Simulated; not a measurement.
# Ru in [Kr] 4d7 5s1: an all-electron calculation

What are the levels of neutral ruthenium, how large are its shells, and how does its energy divide?

Method: scalar-relativistic Kohn-Sham, r2SCAN, spin-polarised, spherical densities, finite nucleus; open shells are filled with parallel spins first. Code: a radial shooting solver on a logarithmic mesh, Libxc functionals.

**Measured values to compare with.**

NIST reports: ionisation energy of Ru 7.3605 eV.

The results are compared with them further down.

## 1. What is computed

```
element            : ruthenium (Z = 44)
charge             : 0
electrons          : 44
configuration      : [Kr] 4d7 5s1
nuclear rms radius : 4.4809 fm
```

Outer shells as boxes (Hund's rule):

Ru
```
[Kr] core
4d [↑↓][↑↓][↑ ][↑ ][↑ ]
5s [↑ ]
```

In the logs a row gives level, spin channel, occupation and eigenvalue; Etot, Ekin, Encl (electron-nucleus), Eh (Hartree) and Exc are energies, all in hartree; err is the last residual, it the number of iterations.

## 2. The calculation

Input:

```text
Z 44
configuration [Kr] 4d7 5s1
relativity scalar-relativistic
functional r2scan,r2scan
spin polarised
nucleus finite rms 4.4809 fm
c 137.035999084
```

Launch:

```console
$ python run_ks.py task.json out
```

This one command runs every case of the session in turn.

Standard output:

```text
1s      1   1.0000        -807.85496679
2s      1   1.0000        -116.62836452
2p      1   3.0000        -104.35224315
3s      1   1.0000         -20.73497737
3p      1   3.0000         -16.66579503
3d      1   5.0000         -10.13907810
4s      1   1.0000          -2.91665050
4p      1   3.0000          -1.79113884
4d      1   5.0000          -0.23086361
5s      1   1.0000          -0.18480860
1s      2   1.0000        -807.85491730
2s      2   1.0000        -116.60761096
2p      2   3.0000        -104.33700204
3s      2   1.0000         -20.72880690
3p      2   3.0000         -16.65743972
3d      2   5.0000         -10.12253517
4s      2   1.0000          -2.82852108
4p      2   3.0000          -1.69524953
4d      2   2.0000          -0.12705673
5s      2   0.0000          -0.10130110
Etot -4531.393704495376
Ekin 4685.947001095508
Encl -10931.253481542622
Eh 1847.8551051591633
Exc -133.94232920742527
err 7.036392688696081e-07
it 13
```

It took 0.19 s on 1 thread of Arm Neoverse V2, shared host; peak memory 0.24 GiB.

Residual by iteration: 3.0e+00, 2.1e+00, 2.7e-01, 2.5e-02, 2.6e-03, 2.1e-03, 6.7e-04, 5.4e-05, 9.9e-05, 6.2e-05, 4.8e-05, 7.0e-07, 7.0e-07.

## 3. Orbitals and density

Sizes of the orbitals, from the radial functions (bohr):

```
  level  occupation  energy (eV)      <r>  outermost maximum (interpolated)  90 % within  nodes
  1s up           1       -21983  0.03344                            0.0217       0.0599      0
1s down           1       -21983  0.03344                            0.0217       0.0599      0
  2s up           1      -3173.6   0.1456                             0.123        0.225      1
2s down           1      -3173.1   0.1456                             0.123        0.225      1
  2p up           3      -2839.6   0.1270                            0.0983        0.207      0
2p down           3      -2839.2   0.1270                            0.0983        0.207      0
  3s up           1      -564.23   0.4017                             0.361        0.592      2
3s down           1      -564.06   0.4017                             0.361        0.592      2
  3p up           3      -453.50   0.4024                             0.355        0.606      1
3p down           3      -453.27   0.4024                             0.355        0.606      1
  3d up           5      -275.90   0.3841                             0.302        0.611      0
3d down           5      -275.45   0.3841                             0.302        0.610      0
  4s up           1      -79.366    1.025                             0.918         1.49      3
4s down           1      -76.968    1.020                             0.914         1.48      3
  4p up           3      -48.739    1.135                             0.986         1.68      2
4p down           3      -46.130    1.128                             0.982         1.67      2
  4d up           5       -6.282    1.679                              1.21         2.75      1
  5s up           1       -5.029    3.248                              2.70         4.87      4
4d down           2       -3.457    1.729                              1.21         2.88      1
5s down           0       -2.757    3.651                              2.87         5.64      4
```

Radial density 4πr²ρ:

```
r (bohr)  4πr²ρ (e/bohr)
 0.00132           1.619
 0.00207           3.541
 0.00321           7.366
 0.00499           14.49
 0.00781           26.43
  0.0121           41.72
  0.0188           54.07
  0.0295           54.14
  0.0458           47.62
  0.0710           58.10
   0.111           69.33
   0.173           48.63
   0.268           51.11
   0.420           43.12
   0.652           14.69
    1.01           14.10
    1.58           6.861
    2.46           1.933
    3.82          0.4829
    5.98         0.04859
```

Electron localisation function: r (bohr), ELF and a bar.

```
  0.00114  1.00 ##############################
  0.00178  1.00 ##############################
  0.00278  1.00 ##############################
  0.00432  1.00 ##############################
  0.00671  1.00 ##############################
   0.0105  1.00 ##############################
   0.0163  0.99 ##############################
   0.0253  0.89 ###########################
   0.0396  0.44 #############
   0.0615  0.38 ###########
   0.0955  0.75 ######################
    0.150  0.55 #################
    0.232  0.37 ###########
    0.360  0.77 #######################
    0.564  0.33 ##########
    0.876  0.57 #################
     1.36  0.68 ####################
     2.13  0.30 #########
     3.31  0.27 ########
     5.13  0.17 #####
```

Radial Coulomb (F) and exchange (G) integrals, eV:

```
integral  shells   value
      F0  5s, 5s   7.570
      F0  5s, 4d   9.214
      G2  5s, 4d   1.838
      F0  5s, 4p   9.675
      G1  5s, 4p   0.558
      F0  5s, 4s   9.755
      G0  5s, 4s   0.357
      F0  4d, 4d  14.890
      F2  4d, 4d   7.208
      F4  4d, 4d   4.637
```

X-ray form factor f at sin θ/λ (1/Å): 0.05: 43.09, 0.15: 37.94, 0.25: 32.33, 0.4: 25.78, 0.6: 20.41, 1: 13.96, 1.5: 8.51.

## 4. Results

| quantity | value |
| --- | --- |
| total energy | -4531.39370 hartree |
| exchange-correlation share of it | 2.96 % |
| −T/E | 1.0341 |
| highest occupied level | 4d down, -3.457 eV |
| most extended occupied level | 5s up, <r> = 3.25 bohr |
| radius at density 0.001 e/bohr³ | 4.46 bohr |
| maxima of the radial density | 4 |
| ionisation energy, NIST | 7.361 (exp.) eV |

**Reading.** The radial density shows 4 maxima for 5 occupied principal shells; where shells overlap, one shows as a shoulder or not at all. Relativity lifts −T/E to 1.034. Minus the highest eigenvalue, 3.457 eV, is 47 % of the tabulated ionisation energy (7.361 eV); the potential of a semilocal functional falls off too fast, so its top eigenvalue is too shallow. Open shells are spherical and high-spin; term and fine-structure splittings are not resolved.
